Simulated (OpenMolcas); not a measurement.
# APF/cc-pCVDZ run of AlCl3 (aluminium trichloride (monomer)), part 2 of 2

OpenMolcas 26.06. Earlier steps stand in the parts before.

### 3 The doublet cation at the same level

File job.input:

```
* AlCl3 Kohn-Sham DFT
&gateway
baslib=$CurrDir
coord
4
angstrom
Cl      -1.119420      -0.106450       1.690130
Al       0.000870       0.000010       0.000110
Cl       1.690350      -1.111440      -0.170720
Cl      -0.571800       1.217890      -1.519520
basis=cc-pCVDZ
group=NoSym
&seward
&scf
uhf
charge=1
spin=2
ksdft=HYB_GGA_XC_APF
prorbitals=0
```

The basis set cc-pCVDZ is read from a file made from the Basis Set Exchange's data (not shown).

The run is started by

```bash
$ export MOLCAS_MEM=1860
$ pymolcas job.input > job.log
```

Log:

```text
--- Start Module: gateway ---

                                              &GATEWAY

                       available to each process: 1.9 GB of memory, 1 thread

 Basis Set     1 Label: CL.CC-PCVDZ
 Basis set is read from library:.
 basistype.tbl is not found

 Basis Set     2 Label: AL.CC-PCVDZ
 Basis set is read from library:.
 basistype.tbl is not found

 Basis Set     3 Label: CL.CC-PCVDZ
 Basis set is read from library:.
 basistype.tbl is not found

++    Symmetry information:
      ---------------------

                    Character Table for C1

                             E
                    a        1  x, y, xy, Rz, z, xz, Ry, yz, Rx, I
--

++    Basis set information:
      ----------------------

      Basis set label: CL.CC-PCVDZ.........

      Electronic valence basis set:
      ------------------
      Associated Effective Charge  17.000000 au
      Associated Actual Charge     17.000000 au
      Nuclear Model: Point charge

      Shell  nPrim  nBasis  Cartesian Spherical Contaminant
         s      13       5        X
         p       9       4        X
         d       2       2                 X

      Basis set label: AL.CC-PCVDZ.........

      Electronic valence basis set:
      ------------------
      Associated Effective Charge  13.000000 au
      Associated Actual Charge     13.000000 au
      Nuclear Model: Point charge

      Shell  nPrim  nBasis  Cartesian Spherical Contaminant
         s      13       5        X
         p       9       4        X
         d       2       2                 X

      Basis set label: CL.CC-PCVDZ.........

      Electronic valence basis set:
      ------------------
      Associated Effective Charge  17.000000 au
      Associated Actual Charge     17.000000 au
      Nuclear Model: Point charge

      Shell  nPrim  nBasis  Cartesian Spherical Contaminant
         s      13       5        X
         p       9       4        X
         d       2       2                 X
--

++    Molecular structure info:
      -------------------------

                    ************************************************
                    **** Cartesian Coordinates / bohr, angstrom ****
                    ************************************************

     Center  Label                x              y              z                     x              y              z
        1      CL1             -2.115397      -0.201161       3.193883             -1.119420      -0.106450       1.690130
        2      AL2              0.001644       0.000019       0.000208              0.000870       0.000010       0.000110
        3      CL3              3.194299      -2.100317      -0.322614              1.690350      -1.111440      -0.170720
        4      CL4             -1.080545       2.301479      -2.871477             -0.571800       1.217890      -1.519520

                    ***************************************
                    *    InterNuclear Distances / bohr    *
                    ***************************************

               1 CL1           2 AL2           3 CL3           4 CL4
    1 CL1      0.000000
    2 AL2      3.836912        0.000000
    3 CL3      6.645706        3.835188        0.000000
    4 CL4      6.642493        3.835938        6.644306        0.000000

                    *******************************************
                    *    InterNuclear Distances / angstrom    *
                    *******************************************

               1 CL1           2 AL2           3 CL3           4 CL4
    1 CL1      0.000000
    2 AL2      2.030407        0.000000
    3 CL3      3.516756        2.029494        0.000000
    4 CL4      3.515056        2.029891        3.516015        0.000000
--

            Nuclear Potential Energy            303.32608889 au

--- Stop Module: gateway /rc=_RC_ALL_IS_WELL_ ---

--- Start Module: seward ---

                                              &SEWARD

                       available to each process: 1.9 GB of memory, 1 thread

               SEWARD will generate:
                  Multipole Moment integrals up to order  2
                  Kinetic Energy integrals
                  Nuclear Attraction integrals (point charge)
                  One-Electron Hamiltonian integrals
                  Velocity integrals
                  Orbital angular momentum around ( -0.0001   0.0000  -0.0000 )
                  Velocity quadrupole around ( -0.0001   0.0000  -0.0000 )
                  Two-Electron Repulsion integrals

                   Integrals are discarded if absolute value <: 1.00E-14
                   Integral cutoff threshold is set to       <: 1.00E-16

            Nuclear Potential Energy            303.32608889 au

      Basis set specifications :
      Symmetry species         a
      Basis functions          108

--- Stop Module: seward /rc=_RC_ALL_IS_WELL_ ---
--- Module seward spent 3 seconds ---

--- Start Module: scf ---

                                                &SCF

                       available to each process: 1.9 GB of memory, 1 thread

++    Input section:
      --------------

      Header of the integral files:

      Cartesian coordinates in angstrom:
      -----------------------------------------------------
      No.  Label        X            Y            Z
      -----------------------------------------------------
       1   CL1       -1.11942000  -0.10645000   1.69013000
       2   AL2        0.00087000   0.00001000   0.00011000
       3   CL3        1.69035000  -1.11144000  -0.17072000
       4   CL4       -0.57180000   1.21789000  -1.51952000
      -----------------------------------------------------
      Nuclear repulsion energy =  303.32608889
--

++    Orbital specifications:
      -----------------------

      Symmetry species               1
                                     a
      Frozen orbitals                0
      Start temperature = 0.500
      End temperature   = 0.010
      Temperature Factor= 0.460
      Deleted orbitals               0
      Total number of orbitals     108
      Number of basis functions    108
--

      Molecular charge                           1.000

      Numerical integration parameters
      --------------------------------
      Radial quadrature type:                         MHL
      Size of radial grid:                            75
      Lebedev angular grid:                           29
      Angular grid pruned with the crowding factor:  3.00E+00
                                 and fading factor:  6.00E+00
      Screening threshold for integral computation:   1.00E-11
      Radial quadrature accuracy:                     1.00E-25
      Maximum batch size:                             128
      AO values are stored on disk
      The same grid will be used for all iterations.

      DFT functional specifications
      -----------------------------
      Using Libxc version: 6.2.2
      Please cite the following reference:
      S. Lehtola, C. Steigemann, M. J.T. Oliveira, and M. A.L. Marques.,  SoftwareX 7, 1–5 (2018) doi:10.1016/j.softx.2017.11.002

      * APF hybrid functional

++    Optimization specifications:
      ----------------------------

      SCF Algorithm: Conventional USCF
      D(i)-D(i-1) density differences are used
      Number of density matrices in core                 5
      Maximum number of NDDO SCF iterations            400
      Maximum number of HF SCF iterations              400
      Threshold for SCF energy change             1.00E-09
      Threshold for density matrix                1.00E-04
      Threshold for Fock matrix                   1.50E-04
      Threshold for linear dependence             1.00E-09
      Threshold at which DIIS is turned on        1.50E-01
      Maximum depth in the DIIS procedure                5
      Maximum depth in the BFGS Hessian update          30
      Threshold at which QNR/C2DIIS is turned on  7.50E-02
      Threshold for Norm(delta) (QNR/C2DIIS)      1.00E-03
      All orbitals punched on: UHFORB
--

      Input vectors read from INPORB
      Orbital file label: *Guess orbitals

++ Convergence information
                               UHF [...]      iterations: Energy and convergence statistics

Iter     Tot. [...]      One-elec.       Two-elec.     Energy      Max Dij or  Max Fij      DNorm      TNorm      AccCon     Time
         Energy          Energy          Energy        Change      Delta Norm                                                in Sec.

 The total and one-electron energies are shifted by a value of      1000. a.u.

   1  -619.811614919 -1902.207841955   979.070138141   0.00E+00    1.14E-01*   1.70E+00*    1.43E+01   3.33E+02   None         1.
   2  -619.217005939 -1906.212619979   983.669525146   5.95E-01*   1.14E-01*   6.14E-13     1.23E+01   3.33E+02   EDIIS        1.
   3  -621.703482294 -1918.901281239   993.871710050  -2.49E+00*   4.94E-01*   1.38E-01*    1.08E+01   3.35E+02   EDIIS        1.
[... 7 lines of this table left out ...]
  11  -622.434828748 -1913.526526333   987.765608691  -1.25E-03*   5.95E-02*   5.05E-03*    2.72E-01   3.34E+02   EDIIS        1.

       Fermi aufbau procedure completed!
      nOcc(alpha)=   32
      nOcc(beta) =   31

  12  -622.435011227 -1913.607415669   987.846315547  -1.82E-04*   3.84E-02*   3.11E-03*    1.63E-01   3.34E+02   c2DIIS       1.
  13  -622.435117606 -1913.586949490   987.825742990  -1.06E-04*   1.77E-01*   3.90E-03*    1.13E-01   3.34E+02   QNRc2DIIS    1.
  14  -622.433474271 -1913.572017754   987.812454589   1.64E-03*   1.38E-01*   1.31E-02*    2.78E-01   3.34E+02   QNRc2DIIS    1.
  15  -622.435338456 -1913.576011418   987.814584067  -1.86E-03*   9.28E-03*   8.00E-04*    2.08E-01   3.34E+02   QNRc2DIIS    1.
  16  -622.435347178 -1913.578526927   987.817090854  -8.72E-06*   4.24E-03*   1.72E-04*    1.49E-02   3.34E+02   QNRc2DIIS    1.
  17  -622.435346921 -1913.583293357   987.821857541   2.56E-07*   3.31E-03*   2.45E-04*    1.33E-02   3.34E+02   QNRc2DIIS    1.
  18  -622.435348264 -1913.580653594   987.819216436  -1.34E-06*   8.18E-04    5.28E-05     8.35E-03   3.34E+02   QNRc2DIIS    1.
  19  -622.435348309 -1913.580416057   987.818978853  -4.50E-08*   2.13E-04    2.48E-05     1.53E-03   3.34E+02   QNRc2DIIS    1.
  20  -622.435348312 -1913.580409911   987.818972704  -3.06E-09*   7.52E-05    3.85E-06     4.49E-04   3.34E+02   QNRc2DIIS    1.
  21  -622.435348313 -1913.580451249   987.819014042  -4.70E-10    2.52E-05    3.46E-06     1.72E-04   3.34E+02   QNRc2DIIS    1.

       Convergence after  21 Iterations
--

 *****************************************************************************************************************************
 *                                             SCF/KS-DFT Program, Final results                                             *
 *                                                       Final Results                                                       *
 *****************************************************************************************************************************

::    Total KS-DFT energy                           -1622.4353483126
      One-electron energy                           -2913.5804512492
      Two-electron energy                             987.8190140420
      Nuclear repulsion energy                        303.3260888946
      Kinetic energy (interpolated)                  1619.5941362584
      Virial theorem                                    1.0017542741
      Total spin, S(S+1)                                0.7549646241
      Total spin, S                                     0.5024792387
      Max non-diagonal density matrix element           0.0000186534
      Max non-diagonal Fock matrix element              0.0000004001

      No orbitals printed
      No orbitals printed

++    Molecular charges:
      ------------------

      Mulliken charges per centre
      ---------------------------

                            CL1                     AL2                     CL3                     CL4
                     alpha        beta       alpha        beta       alpha        beta       alpha        beta
      Total        8.6032      8.2357      6.1915      6.2916      8.6024      8.2369      8.6029      8.2359
      Total             16.8389                 12.4831                 16.8393                 16.8388

      Charge            0.1611                  0.5169                  0.1607                  0.1612

      Total electronic charge=   63.000000

      Total            charge=    1.000000
--

++    Molecular orbitals:
      -------------------

      Title: Natural orbitals

      Molecular orbitals for symmetry species 1: a

          Orbital            1         2         3         4         5         6         7         8         9        10
          Energy         -101.8721 -101.8717 -101.8704  -56.4063   -9.7497   -9.7496   -9.7479   -4.4748   -3.0121   -3.0239
          Occ. No.          2.0000    2.0000    2.0000    2.0000    2.0000    2.0000    2.0000    2.0000    2.0000    2.0000

[... 107 lines of this table left out ...]
      108 CL4    3d2+      -0.0000    0.0000   -0.0000    0.0000   -0.0000   -0.0001   -0.0000   -0.0001    0.0001    0.0000

          Orbital           11        12        13        14        15        16        17        18        19        20
          Energy           -3.0212   -7.4754   -7.4831   -7.4850   -7.4856   -7.4855   -7.4844   -7.4906   -7.4905   -7.4903
          Occ. No.          2.0000    2.0000    2.0000    2.0000    2.0000    2.0000    2.0000    2.0000    2.0000    2.0000

[... 107 lines of this table left out ...]
      108 CL4    3d2+      -0.0000    0.0000    0.0001    0.0000    0.0000   -0.0000   -0.0000    0.0000   -0.0000    0.0000

          Orbital           21        22        23        24        25        26        27        28        29        30
          Energy           -0.6557   -0.6556   -0.5802   -0.5803   -0.7306   -0.6037   -1.0747   -1.0598   -1.0597   -0.5957
          Occ. No.          2.0000    2.0000    2.0000    2.0000    2.0000    1.9999    1.9999    1.9999    1.9999    1.9990

[... 107 lines of this table left out ...]
      108 CL4    3d2+      -0.0048    0.0061   -0.0065   -0.0124   -0.0074    0.0145   -0.0009   -0.0005    0.0003   -0.0011

          Orbital           31        32        33        34        35        36        37        38        39        40
          Energy           -0.5957   -0.5438   -0.0488   -0.0490    0.3740    0.3735    0.3377   -0.2165   -0.0471    0.1419
          Occ. No.          1.9990    1.0000    0.0010    0.0010    0.0001    0.0001    0.0001    0.0001    0.0000    0.0000

[... 107 lines of this table left out ...]
      108 CL4    3d2+       0.0010    0.0008   -0.0048   -0.0108    0.2789   -0.2537   -0.2335   -0.0132   -0.1088    0.0068

          Orbital           41        42        43        44        45        46        47        48        49        50
          Energy            0.1418    0.4132    0.4134   11.2512   11.2560   11.2560   12.4184   12.4204   13.4420   10.5361
          Occ. No.          0.0000    0.0000    0.0000    0.0000    0.0000    0.0000    0.0000    0.0000    0.0000    0.0000

[... 107 lines of this table left out ...]
      108 CL4    3d2+       0.0048   -0.1067   -0.0779   -0.0017   -0.0024   -0.0024    0.0342    0.0219    0.0001    0.0293

          Orbital           51        52        53        54        55        56        57        58        59        60
          Energy           10.7575   10.7551   10.8771   10.8852   10.9111    2.9026    2.9124    1.6762    4.5038    5.3538
          Occ. No.          0.0000    0.0000    0.0000    0.0000    0.0000    0.0000    0.0000    0.0000    0.0000    0.0000

[... 107 lines of this table left out ...]
      108 CL4    3d2+       0.0350   -0.0202   -0.0129   -0.0017   -0.0098   -0.0244   -0.0005    0.0831   -0.0218    0.0712

          Orbital           61        62        63        64        65        66        67        68        69        70
          Energy            5.3548    4.5307    3.8234   16.0578    0.6181    0.3568    0.4544    0.5539    0.3481    0.3192
          Occ. No.          0.0000    0.0000    0.0000    0.0000    0.0000    0.0000    0.0000    0.0000    0.0000    0.0000

[... 107 lines of this table left out ...]
      108 CL4    3d2+      -0.0464    0.0242   -0.0061   -0.0060    0.3850   -0.1322    0.2673   -0.0308   -0.0209    0.0028

          Orbital           71        72        73        74        75        76        77        78        79        80
          Energy            1.8207    0.9574    0.7412    1.7947    0.5657    3.7375    0.8739    0.6486   12.4118    7.5804
          Occ. No.          0.0000    0.0000    0.0000    0.0000    0.0000    0.0000    0.0000    0.0000    0.0000    0.0000

[... 107 lines of this table left out ...]
      108 CL4    3d2+      -0.0119    0.0102   -0.1660   -0.0019    0.2059   -0.0479    0.0050    0.1371   -0.0090    0.0018

          Orbital           81        82        83        84        85        86        87
          Energy           14.7970    7.8762   14.8718   14.8476   14.8426    7.9527    7.9528
          Occ. No.          0.0000    0.0000    0.0000    0.0000    0.0000    0.0000    0.0000

[... 107 lines of this table left out ...]
      108 CL4    3d2+      -0.0193    0.0009    0.0028   -0.0607   -0.0036    0.0090   -0.0031
--

++    Molecular properties:
      ---------------------

      Charge (e):
                      =    1.0000
      Dipole Moment (debye):
      Origin of the operator (angstrom)=   -0.0001    0.0000   -0.0000
                   X= -1.7770E-03               Y=  3.6149E-03               Z=  2.2435E-03           Total=  4.6107E-03
      Center of Charge (angstrom)
                     X=   -0.00042264               Y=    0.00075465               Z=    0.00046042
      Quadrupole Moment (debye*angstrom):
      Origin of the operator (angstrom)=   -0.0001    0.0000   -0.0000
                  XX= -3.9284E+01              XY= -2.3709E+00              XZ= -1.2687E+00              YY= -4.0931E+01
                  YZ= -1.7820E+00              ZZ= -3.8542E+01
      In traceless form (debye*angstrom)
                  XX=  4.5280E-01              XY= -3.5563E+00              XZ= -1.9030E+00              YY= -2.0184E+00
                  YZ= -2.6730E+00              ZZ=  1.5656E+00
--

--- Stop Module: scf /rc=_RC_ALL_IS_WELL_ ---
--- Module scf spent 19 seconds ---

.##################.
.# Happy landing! #.
.##################.

    Timing: Wall=23.74 User=19.93 System=3.80
```

Wall time 24 s (1 thread of Arm Neoverse V1, shared host); peak memory 0.63 GiB.

### 4 Outcome

What follows sums up all 2 parts.

Level: APF/cc-pCVDZ.

| quantity | value |
| --- | --- |
| singlet AlCl3: total energy | -1622.85527 Eh |
| singlet AlCl3: dipole moment | 0.01 D |
| singlet AlCl3: HOMO energy | -9.23 eV |
| singlet AlCl3: LUMO energy | -1.02 eV |
| singlet AlCl3: HOMO–LUMO gap | 8.21 eV |
| doublet cation: total energy | -1622.43535 Eh |
| doublet cation: HOMO energy (highest over α and β) | -15.39 eV |
| doublet cation: LUMO energy (lowest over α and β) | -13.62 eV |
| doublet cation: ⟨S²⟩ | 0.755 |
| vertical ionisation energy (to the doublet cation) | 11.427 eV |

**Reading.** The vertical ionisation energy comes to 11.43 eV (264 kcal/mol). The negative HOMO energy of the first species, 9.23 eV, lies 2.19 eV below that difference. Mulliken charges (singlet AlCl3) run from -0.17 on Cl1 to +0.50 on Al2.
